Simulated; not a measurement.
# The tin atom (triplet): density functionals in def2-SVPD

Aim: run the tin atom (triplet) with a set of functionals in one basis and compare levels, spin and time.

The runs use an electronic-structure code, Gaussian basis; def2-SVPD, all electrons in the functionals, frozen cores in the correlation of double hybrids and RPA.

The runs, in order: SPW92, PBE, BLYP, revPBE, r2SCAN, B97M-V, PBE0, B3LYP, r2SCANh, r2SCAN0, BHLYP, CAM-B3LYP, wB97X-V, wB97M-V, HSE06, B2PLYP, PBE-QIDH, RPA-PBE.

**1. The atom**

A free atom, in its lowest state of this spin that the program finds. No spin-orbit coupling is included. Elements past krypton take def2 core potentials.

1 atom, charge 0, spin multiplicity 3.

No dispersion term is added; B97M-V, wB97X-V, wB97M-V hold VV10 nonlocal correlation. B3LYP takes the VWN-RPA correlation. HSE06 is the plane-wave form.

**2. SPW92 (unrestricted)**

Input file in.yaml:

```yaml
crystal:
  periodic: [false, false, false]
  atoms:
    - {symbol: Sn, position_ang: [0.000000, 0.000000, 0.000000]}
basis:
  gaussian: {orbitals: def2-SVPD}
magnetization: {spin_polarized: true, initial_magnetization: 2}
hamiltonian: {xc: {name: SPW92}}
```

Started as:

```console
> dft run in.yaml --threads 1 --pin off --events-out ev --progress --plain --max-ram 2393MiB
```

The program printed:

```text
Functional definition: SPW92
  name "SPW92"
  cite "Dirac, Proc. Camb. Phil. Soc. 26, 376 (1930) doi:10.1017/S0305004100016108"
  cite "Slater, Phys. Rev. 81, 385 (1951) doi:10.1103/PhysRev.81.385"
  cite "Perdew & Wang, Phys. Rev. B 45, 13244 (1992) doi:10.1103/PhysRevB.45.13244"
  exchange = slater_x
  correlation = pw_c
353 factors; their error is unknown
mean field evaluation 1: about -5820.3633 eV, gradient 2.7e0 eV
mean field evaluation 2: about -5820.3574 eV, gradient 2.4e0 eV
mean field evaluation 4: about -5820.3994 eV, gradient 1.3e0 eV
mean field evaluation 8: about -5820.3992 eV, gradient 1.3e0 eV
mean field evaluation 16: about -5820.4162 eV, gradient 3.3e-2 eV
mean field -5820.41579701 eV, -213.8963353205 hartree, gradient 1.3e-5 eV, S^2 2.000910; 1 other end points of the search recorded, 0 dependent functions left out
reference -5820.41581747 eV, -213.8963360727 hartree; 12, 10 occupied and 20, 22 virtual orbitals, 353 factors
Total energy: -5820.41581747 eV, -213.8963360727 hartree
```

Run time: 0.24 s. Hardware: 1 thread of Intel Xeon 6975P-C, shared host.

From the report: ⟨S²⟩ of the determinant 2.001 (pure triplet: 2.00).

**3. PBE (unrestricted)**

in.yaml, as its differences from that of step 2:

```diff
@@ -7,2 +7,3 @@
 magnetization: {spin_polarized: true, initial_magnetization: 2}
-hamiltonian: {xc: {name: SPW92}}
+hamiltonian: {xc: {name: PBE}}
+output: {orbitals: {seedname: orbitals}}
```

Launched as before.

The program printed:

```text
Functional definition: PBE
  name "PBE"
  cite "Perdew, Burke & Ernzerhof, Phys. Rev. Lett. 77, 3865 (1996) doi:10.1103/PhysRevLett.77.3865"
  parent pbe
  parameter kappa = 0.804
  parameter beta = 0.06672455060314922
  exchange = pbe_x(kappa = kappa, mu = beta*pi^2/3)
  correlation = pbe_c(beta = beta)
353 factors; their error is unknown
mean field evaluation 1: about -5829.8405 eV, gradient 2.1e0 eV
mean field evaluation 2: about -5829.8846 eV, gradient 7.4e-1 eV
mean field evaluation 4: about -5829.8885 eV, gradient 1.7e-2 eV
mean field evaluation 8: about -5829.8866 eV, gradient 3.0e-5 eV
mean field evaluation 16: about -5829.8262 eV, gradient 2.3e0 eV
mean field -5829.88660467 eV, -214.2443810825 hartree, gradient 3.0e-5 eV, S^2 2.001873; 1 other end points of the search recorded, 0 dependent functions left out
reference -5829.88662843 eV, -214.2443819556 hartree; 12, 10 occupied and 20, 22 virtual orbitals, 353 factors
Total energy: -5829.88662843 eV, -214.2443819556 hartree
```

It took 0.49 s on 1 thread of Intel Xeon 6975P-C, shared host.

From the report: ⟨S²⟩ of the determinant 2.002 (pure triplet: 2.00).

**4. BLYP (unrestricted)**

in.yaml, as its differences from that of step 3:

```diff
@@ -7,3 +7,2 @@
 magnetization: {spin_polarized: true, initial_magnetization: 2}
-hamiltonian: {xc: {name: PBE}}
-output: {orbitals: {seedname: orbitals}}
+hamiltonian: {xc: {name: BLYP}}
```

The command is unchanged.

The program printed:

```text
Functional definition: BLYP
  name "BLYP"
  cite "Becke, Phys. Rev. A 38, 3098 (1988) doi:10.1103/PhysRevA.38.3098"
  cite "Lee, Yang & Parr, Phys. Rev. B 37, 785 (1988) doi:10.1103/PhysRevB.37.785"
  parameter beta = 0.0042
  parameter a = 0.04918
  parameter b = 0.132
  parameter c = 0.2533
  parameter d = 0.349
  exchange = b88_x(beta = beta)
  correlation = lyp_c(a = a, b = b, c = c, d = d)
353 factors; their error is unknown
mean field evaluation 1: about -5828.6323 eV, gradient 2.3e0 eV
mean field evaluation 2: about -5828.6291 eV, gradient 2.4e0 eV
mean field evaluation 4: about -5828.6762 eV, gradient 1.2e0 eV
mean field evaluation 8: about -5828.6760 eV, gradient 1.2e0 eV
mean field evaluation 16: about -5828.6895 eV, gradient 3.5e-2 eV
mean field -5828.68954035 eV, -214.2003897802 hartree, gradient 2.9e-5 eV, S^2 2.001252; 1 other end points of the search recorded, 0 dependent functions left out
reference -5828.68973257 eV, -214.2003968440 hartree; 12, 10 occupied and 20, 22 virtual orbitals, 353 factors
Total energy: -5828.68973257 eV, -214.2003968440 hartree
```

Run time: 0.48 s. Hardware: 1 thread of Intel Xeon 6975P-C, shared host.

From the report: ⟨S²⟩ of the determinant 2.001 (pure triplet: 2.00).

**5. revPBE (unrestricted)**

in.yaml, as its differences from that of step 4:

```diff
@@ -7,2 +7,2 @@
 magnetization: {spin_polarized: true, initial_magnetization: 2}
-hamiltonian: {xc: {name: BLYP}}
+hamiltonian: {xc: {name: revPBE}}
```

Launched as before.

The program printed:

```text
Functional definition: revPBE
  name "revPBE"
  cite "Zhang & Yang, Phys. Rev. Lett. 80, 890 (1998) doi:10.1103/PhysRevLett.80.890"
  cite "Perdew, Burke & Ernzerhof, Phys. Rev. Lett. 77, 3865 (1996) doi:10.1103/PhysRevLett.77.3865"
  parameter kappa = 1.245
  parameter beta = 0.06672455060314922
  exchange = pbe_x(kappa = kappa, mu = beta*pi^2/3)
  correlation = pbe_c(beta = beta)
353 factors; their error is unknown
mean field evaluation 1: about -5831.3097 eV, gradient 2.0e0 eV
mean field evaluation 2: about -5831.3532 eV, gradient 8.2e-1 eV
mean field evaluation 4: about -5831.3574 eV, gradient 2.1e-2 eV
mean field evaluation 8: about -5831.3555 eV, gradient 5.6e-5 eV
mean field evaluation 16: about -5831.2922 eV, gradient 2.3e0 eV
mean field evaluation 32: about -5831.3555 eV, gradient 5.6e-5 eV
mean field -5831.35549487 eV, -214.2983618018 hartree, gradient 5.6e-5 eV, S^2 2.002288; 3 other end points of the search recorded, 0 dependent functions left out
reference -5831.35552421 eV, -214.2983628800 hartree; 12, 10 occupied and 20, 22 virtual orbitals, 353 factors
Total energy: -5831.35552421 eV, -214.2983628800 hartree
```

Run time: 0.63 s. Hardware: 1 thread of Intel Xeon 6975P-C, shared host.

From the report: ⟨S²⟩ of the determinant 2.002 (pure triplet: 2.00).

**6. r2SCAN (unrestricted)**

in.yaml, as its differences from that of step 5:

```diff
@@ -7,2 +7,2 @@
 magnetization: {spin_polarized: true, initial_magnetization: 2}
-hamiltonian: {xc: {name: revPBE}}
+hamiltonian: {xc: {name: r2SCAN}}
```

The command is unchanged.

The program printed:

```text
Functional definition: r2SCAN
  name "r2SCAN"
  cite "Furness, Kaplan, Ning, Perdew & Sun, J. Phys. Chem. Lett. 11, 8208 (2020) doi:10.1021/acs.jpclett.0c02405"
  cite "Furness, Kaplan, Ning, Perdew & Sun, J. Phys. Chem. Lett. 11, 9248 (2020) doi:10.1021/acs.jpclett.0c03077"
  parent r2scan
  parameter k0 = 0.174
  parameter k1 = 0.065
  parameter a1 = 4.9479
  exchange = r2scan_x(k0 = k0, k1 = k1, a1 = a1)
  correlation = r2scan_c
353 factors; their error is unknown
mean field evaluation 1: about -5832.0532 eV, gradient 2.2e0 eV
mean field evaluation 2: about -5832.1107 eV, gradient 8.3e-1 eV
mean field evaluation 4: about -5832.1146 eV, gradient 3.6e-2 eV
mean field evaluation 8: about -5832.1137 eV, gradient 3.9e-4 eV
mean field evaluation 16: about -5832.1137 eV, gradient 7.8e-5 eV
mean field evaluation 32: about -5832.1137 eV, gradient 6.1e-5 eV
mean field -5832.11367147 eV, -214.3262242780 hartree, gradient 7.3e-5 eV, S^2 2.005032; 5 other end points of the search recorded, 0 dependent functions left out
reference -5832.11368120 eV, -214.3262246356 hartree; 12, 10 occupied and 20, 22 virtual orbitals, 353 factors
Total energy: -5832.11368120 eV, -214.3262246356 hartree
```

Run time: 1.8 s. Hardware: 1 thread of Intel Xeon 6975P-C, shared host.

From the report: ⟨S²⟩ of the determinant 2.005 (pure triplet: 2.00).

**7. B97M-V (unrestricted)**

in.yaml, as its differences from that of step 6:

```diff
@@ -7,2 +7,2 @@
 magnetization: {spin_polarized: true, initial_magnetization: 2}
-hamiltonian: {xc: {name: r2SCAN}}
+hamiltonian: {xc: {name: B97M-V}}
```

The command is unchanged.

The program printed, cut to the lines that bear on the results:

```text
Functional definition: B97M-V
  name "B97M-V"
  cite "Mardirossian & Head-Gordon, J. Chem. Phys. 142, 074111 (2015) doi:10.1063/1.4907719"
  cite "Becke, J. Chem. Phys. 107, 8554 (1997) doi:10.1063/1.475007"
  cite "Vydrov & Van Voorhis, J. Chem. Phys. 133, 244103 (2010) doi:10.1063/1.3521275"
  # Of w^i u^j: cxij and so on, Table III.
[...]
  gx(w, u) = cx00 + cx01*u + cx02*u^2 + (cx10 + cx11*u)*w
  gss(w, u) = css00 + css02*u^2 + css10*w + (css32*w^3 + css42*w^4)*u^2
  gos(w, u) = cos00 + cos01*u + cos03*u^3 + cos10*w + cos32*w^3*u^2
[...]
      + integral(e_c_pw_mod_opposite_spin*gos(b97_w_opposite, b97_u_opposite)) + vv10(b, c)
353 factors; their error is unknown
[...]
mean field -5829.72535738 eV, -214.2384553540 hartree, gradient 1.9e-5 eV, S^2 2.002207; 1 other end points of the search recorded, 0 dependent functions left out
reference -5829.72539043 eV, -214.2384565684 hartree; 12, 10 occupied and 20, 22 virtual orbitals, 353 factors
Total energy: -5829.72539043 eV, -214.2384565684 hartree
```

Wall time 1.8 s (1 thread of Intel Xeon 6975P-C, shared host).

From the report: ⟨S²⟩ of the determinant 2.002 (pure triplet: 2.00).

**8. PBE0 (unrestricted)**

in.yaml, as its differences from that of step 7:

```diff
@@ -7,2 +7,3 @@
 magnetization: {spin_polarized: true, initial_magnetization: 2}
-hamiltonian: {xc: {name: B97M-V}}
+hamiltonian: {xc: {name: PBE0}}
+output: {orbitals: {seedname: orbitals}}
```

Launched as before.

The program printed:

```text
Functional definition: PBE0
  name "PBE0"
  cite "Adamo & Barone, J. Chem. Phys. 110, 6158 (1999) doi:10.1063/1.478522"
  cite "Perdew, Burke & Ernzerhof, Phys. Rev. Lett. 77, 3865 (1996) doi:10.1103/PhysRevLett.77.3865"
  parent pbe
  parameter a = 0.25
  parameter kappa = 0.804
  parameter beta = 0.06672455060314922
  exchange = (1 - a)*pbe_x(kappa = kappa, mu = beta*pi^2/3) + a*exact_x
  correlation = pbe_c(beta = beta)
184 factors; integrals over basis functions are off by at most 3.6e-5 eV
mean field evaluation 1: about -5830.1272 eV, gradient 1.9e0 eV
mean field evaluation 2: about -5830.1619 eV, gradient 5.8e-1 eV
mean field evaluation 4: about -5830.1639 eV, gradient 2.8e-1 eV
mean field evaluation 8: about -5830.1642 eV, gradient 6.5e-5 eV
mean field evaluation 16: about -5830.0851 eV, gradient 2.5e0 eV
mean field -5830.16417101 eV, -214.2545814575 hartree, gradient 6.5e-5 eV, S^2 2.003251; 1 other end points of the search recorded, 0 dependent functions left out
reference -5830.16418900 eV, -214.2545821186 hartree; 12, 10 occupied and 20, 22 virtual orbitals, 184 factors
Total energy: -5830.16418900 eV, -214.2545821186 hartree
```

Run time: 0.51 s. Hardware: 1 thread of Intel Xeon 6975P-C, shared host.

From the report: ⟨S²⟩ of the determinant 2.003 (pure triplet: 2.00).

**9. B3LYP (unrestricted)**

in.yaml, as its differences from that of step 8:

```diff
@@ -7,3 +7,2 @@
 magnetization: {spin_polarized: true, initial_magnetization: 2}
-hamiltonian: {xc: {name: PBE0}}
-output: {orbitals: {seedname: orbitals}}
+hamiltonian: {xc: {name: B3LYP}}
```

Launched as before.

The program printed, cut to the lines that bear on the results:

```text
Functional definition: B3LYP
  name "B3LYP"
  cite "Stephens, Devlin, Chabalowski & Frisch, J. Phys. Chem. 98, 11623 (1994) doi:10.1021/j100096a001"
  cite "Becke, Phys. Rev. A 38, 3098 (1988) doi:10.1103/PhysRevA.38.3098"
  cite "Lee, Yang & Parr, Phys. Rev. B 37, 785 (1988) doi:10.1103/PhysRevB.37.785"
  cite "Vosko, Wilk & Nusair, Can. J. Phys. 58, 1200 (1980) doi:10.1139/p80-159"
[...]
184 factors; integrals over basis functions are off by at most 3.6e-5 eV
[...]
mean field -5832.01791839 eV, -214.3227054169 hartree, gradient 2.6e-5 eV, S^2 2.002065; 1 other end points of the search recorded, 0 dependent functions left out
reference -5832.01806239 eV, -214.3227107090 hartree; 12, 10 occupied and 20, 22 virtual orbitals, 184 factors
Total energy: -5832.01806239 eV, -214.3227107090 hartree
```

Run time: 0.54 s. Hardware: 1 thread of Intel Xeon 6975P-C, shared host.

From the report: ⟨S²⟩ of the determinant 2.002 (pure triplet: 2.00).

**10. r2SCANh (unrestricted)**

in.yaml, as its differences from that of step 9:

```diff
@@ -7,2 +7,2 @@
 magnetization: {spin_polarized: true, initial_magnetization: 2}
-hamiltonian: {xc: {name: B3LYP}}
+hamiltonian: {xc: {name: r2SCANh}}
```

The command is unchanged.

The program printed, cut to the lines that bear on the results:

```text
Functional definition: r2SCANh
  name "r2SCANh"
  cite "Bursch, Neugebauer, Ehlert & Grimme, J. Chem. Phys. 156, 134105 (2022) doi:10.1063/5.0086040"
  cite "Furness, Kaplan, Ning, Perdew & Sun, J. Phys. Chem. Lett. 11, 8208 (2020) doi:10.1021/acs.jpclett.0c02405"
  cite "Furness, Kaplan, Ning, Perdew & Sun, J. Phys. Chem. Lett. 11, 9248 (2020) doi:10.1021/acs.jpclett.0c03077"
  parent r2scan
[...]
184 factors; integrals over basis functions are off by at most 3.6e-5 eV
[...]
mean field -5831.84187522 eV, -214.3162359500 hartree, gradient 3.7e-5 eV, S^2 2.005287; 1 other end points of the search recorded, 0 dependent functions left out
reference -5831.84188399 eV, -214.3162362724 hartree; 12, 10 occupied and 20, 22 virtual orbitals, 184 factors
Total energy: -5831.84188399 eV, -214.3162362724 hartree
```

Wall time 1 s (1 thread of Intel Xeon 6975P-C, shared host).

From the report: ⟨S²⟩ of the determinant 2.005 (pure triplet: 2.00).

**11. r2SCAN0 (unrestricted)**

in.yaml, as its differences from that of step 10:

```diff
@@ -7,2 +7,2 @@
 magnetization: {spin_polarized: true, initial_magnetization: 2}
-hamiltonian: {xc: {name: r2SCANh}}
+hamiltonian: {xc: {name: r2SCAN0}}
```

The command is unchanged.

The program printed, cut to the lines that bear on the results:

```text
Functional definition: r2SCAN0
  name "r2SCAN0"
  cite "Bursch, Neugebauer, Ehlert & Grimme, J. Chem. Phys. 156, 134105 (2022) doi:10.1063/5.0086040"
  cite "Furness, Kaplan, Ning, Perdew & Sun, J. Phys. Chem. Lett. 11, 8208 (2020) doi:10.1021/acs.jpclett.0c02405"
  cite "Furness, Kaplan, Ning, Perdew & Sun, J. Phys. Chem. Lett. 11, 9248 (2020) doi:10.1021/acs.jpclett.0c03077"
  parent r2scan
[...]
184 factors; integrals over basis functions are off by at most 3.6e-5 eV
[...]
mean field -5831.43946838 eV, -214.3014477715 hartree, gradient 3.5e-5 eV, S^2 2.005688; 0 other end points of the search recorded, 0 dependent functions left out
reference -5831.43947577 eV, -214.3014480428 hartree; 12, 10 occupied and 20, 22 virtual orbitals, 184 factors
Total energy: -5831.43947577 eV, -214.3014480428 hartree
```

Wall time 0.75 s (1 thread of Intel Xeon 6975P-C, shared host).

From the report: ⟨S²⟩ of the determinant 2.006 (pure triplet: 2.00).

**12. BHLYP (unrestricted)**

in.yaml, as its differences from that of step 11:

```diff
@@ -7,2 +7,2 @@
 magnetization: {spin_polarized: true, initial_magnetization: 2}
-hamiltonian: {xc: {name: r2SCAN0}}
+hamiltonian: {xc: {name: BHLYP}}
```

The command is unchanged.

The program printed:

```text
Functional definition: BHLYP
  name "BHLYP"
  cite "Becke, J. Chem. Phys. 98, 1372 (1993) doi:10.1063/1.464304"
  cite "Becke, Phys. Rev. A 38, 3098 (1988) doi:10.1103/PhysRevA.38.3098"
  cite "Lee, Yang & Parr, Phys. Rev. B 37, 785 (1988) doi:10.1103/PhysRevB.37.785"
  parameter a = 0.5
  exchange = (1 - a)*b88_x + a*exact_x
  correlation = lyp_c
184 factors; integrals over basis functions are off by at most 3.6e-5 eV
mean field evaluation 1: about -5828.1996 eV, gradient 2.1e0 eV
mean field evaluation 2: about -5828.2449 eV, gradient 5.6e-1 eV
mean field evaluation 4: about -5828.2457 eV, gradient 5.7e-1 eV
mean field evaluation 8: about -5828.2484 eV, gradient 5.9e-4 eV
mean field -5828.24843622 eV, -214.1841795023 hartree, gradient 5.6e-5 eV, S^2 2.003675; 0 other end points of the search recorded, 0 dependent functions left out
reference -5828.24853371 eV, -214.1841830850 hartree; 12, 10 occupied and 20, 22 virtual orbitals, 184 factors
Total energy: -5828.24853371 eV, -214.1841830850 hartree
```

It took 0.33 s on 1 thread of Intel Xeon 6975P-C, shared host.

From the report: ⟨S²⟩ of the determinant 2.004 (pure triplet: 2.00).

**13. CAM-B3LYP (unrestricted)**

in.yaml, as its differences from that of step 12:

```diff
@@ -7,2 +7,2 @@
 magnetization: {spin_polarized: true, initial_magnetization: 2}
-hamiltonian: {xc: {name: BHLYP}}
+hamiltonian: {xc: {name: CAM-B3LYP}}
```

Launched as before.

The program printed, cut to the lines that bear on the results:

```text
Functional definition: CAM-B3LYP
  name "CAM-B3LYP"
  cite "Yanai, Tew & Handy, Chem. Phys. Lett. 393, 51 (2004) doi:10.1016/j.cplett.2004.06.011"
  cite "Iikura, Tsuneda, Yanai & Hirao, J. Chem. Phys. 115, 3540 (2001) doi:10.1063/1.1383587"
  cite "Becke, Phys. Rev. A 38, 3098 (1988) doi:10.1103/PhysRevA.38.3098"
  cite "Lee, Yang & Parr, Phys. Rev. B 37, 785 (1988) doi:10.1103/PhysRevB.37.785"
  cite "Vosko, Wilk & Nusair, Can. J. Phys. 58, 1200 (1980) doi:10.1139/p80-159"
[...]
  # Exact exchange under (alpha + beta erf(omega r))/r, Becke's under what is left of 1/r.
[...]
184 factors; integrals over basis functions are off by at most 3.6e-5 eV
82 factors; integrals over basis functions are off by at most 1.7e-4 eV
[...]
mean field -5829.52030551 eV, -214.2309198366 hartree, gradient 7.2e-5 eV, S^2 2.003152; 0 other end points of the search recorded, 0 dependent functions left out
reference -5829.52037513 eV, -214.2309223951 hartree; 12, 10 occupied and 20, 22 virtual orbitals, 184 factors
Total energy: -5829.52037513 eV, -214.2309223951 hartree
```

It took 0.39 s on 1 thread of Intel Xeon 6975P-C, shared host.

From the report: ⟨S²⟩ of the determinant 2.003 (pure triplet: 2.00).

**14. wB97X-V (unrestricted)**

in.yaml, as its differences from that of step 13:

```diff
@@ -7,2 +7,2 @@
 magnetization: {spin_polarized: true, initial_magnetization: 2}
-hamiltonian: {xc: {name: CAM-B3LYP}}
+hamiltonian: {xc: {name: wB97X-V}}
```

The command is unchanged.

The program printed, cut to the lines that bear on the results:

```text
Functional definition: wB97X-V
  name "wB97X-V"
  cite "Mardirossian & Head-Gordon, Phys. Chem. Chem. Phys. 16, 9904 (2014) doi:10.1039/C3CP54374A"
  cite "Becke, J. Chem. Phys. 107, 8554 (1997) doi:10.1063/1.475007"
  cite "Vydrov & Van Voorhis, J. Chem. Phys. 133, 244103 (2010) doi:10.1063/1.3521275"
[...]
      + integral(e_c_pw_opposite_spin*poly(b97_u_opposite, cos0, cos1)) + vv10(b, c)
184 factors; integrals over basis functions are off by at most 3.6e-5 eV
82 factors; integrals over basis functions are off by at most 6.5e-5 eV
[...]
mean field -5829.22724178 eV, -214.2201499433 hartree, gradient 8.6e-5 eV, S^2 2.003741; 0 other end points of the search recorded, 0 dependent functions left out
reference -5829.22724246 eV, -214.2201499684 hartree; 12, 10 occupied and 20, 22 virtual orbitals, 184 factors
Total energy: -5829.22724246 eV, -214.2201499684 hartree
```

Run time: 1.1 s. Hardware: 1 thread of Intel Xeon 6975P-C, shared host.

From the report: ⟨S²⟩ of the determinant 2.004 (pure triplet: 2.00).

**15. wB97M-V (unrestricted)**

in.yaml, as its differences from that of step 14:

```diff
@@ -7,2 +7,3 @@
 magnetization: {spin_polarized: true, initial_magnetization: 2}
-hamiltonian: {xc: {name: wB97X-V}}
+hamiltonian: {xc: {name: wB97M-V}}
+output: {orbitals: {seedname: orbitals}}
```

Launched as before.

The program printed, cut to the lines that bear on the results:

```text
Functional definition: wB97M-V
  name "wB97M-V"
  cite "Mardirossian & Head-Gordon, J. Chem. Phys. 144, 214110 (2016) doi:10.1063/1.4952647"
  cite "Becke, J. Chem. Phys. 107, 8554 (1997) doi:10.1063/1.475007"
  cite "Vydrov & Van Voorhis, J. Chem. Phys. 133, 244103 (2010) doi:10.1063/1.3521275"
  # Of w^i u^j: cxij and so on, Table III.
[...]
  gx(w, u) = 1 - cx + cx01*u + cx10*w
  gss(w, u) = css00 + css04*u^4 + css10*w + css20*w^2 + css43*w^4*u^3
  gos(w, u) = cos00 + cos10*w + (cos20 + cos21*u)*w^2 + (cos60 + cos61*u)*w^6
[...]
      + integral(e_c_pw_mod_opposite_spin*gos(b97_w_opposite, b97_u_opposite)) + vv10(b, c)
184 factors; integrals over basis functions are off by at most 3.6e-5 eV
82 factors; integrals over basis functions are off by at most 6.5e-5 eV
[...]
mean field -5828.72202147 eV, -214.2015834394 hartree, gradient 6.8e-5 eV, S^2 2.003478; 0 other end points of the search recorded, 0 dependent functions left out
reference -5828.72204576 eV, -214.2015843318 hartree; 12, 10 occupied and 20, 22 virtual orbitals, 184 factors
Total energy: -5828.72204576 eV, -214.2015843318 hartree
```

It took 1.3 s on 1 thread of Intel Xeon 6975P-C, shared host.

From the report: ⟨S²⟩ of the determinant 2.003 (pure triplet: 2.00).

(Continued in part 2 of 2.)
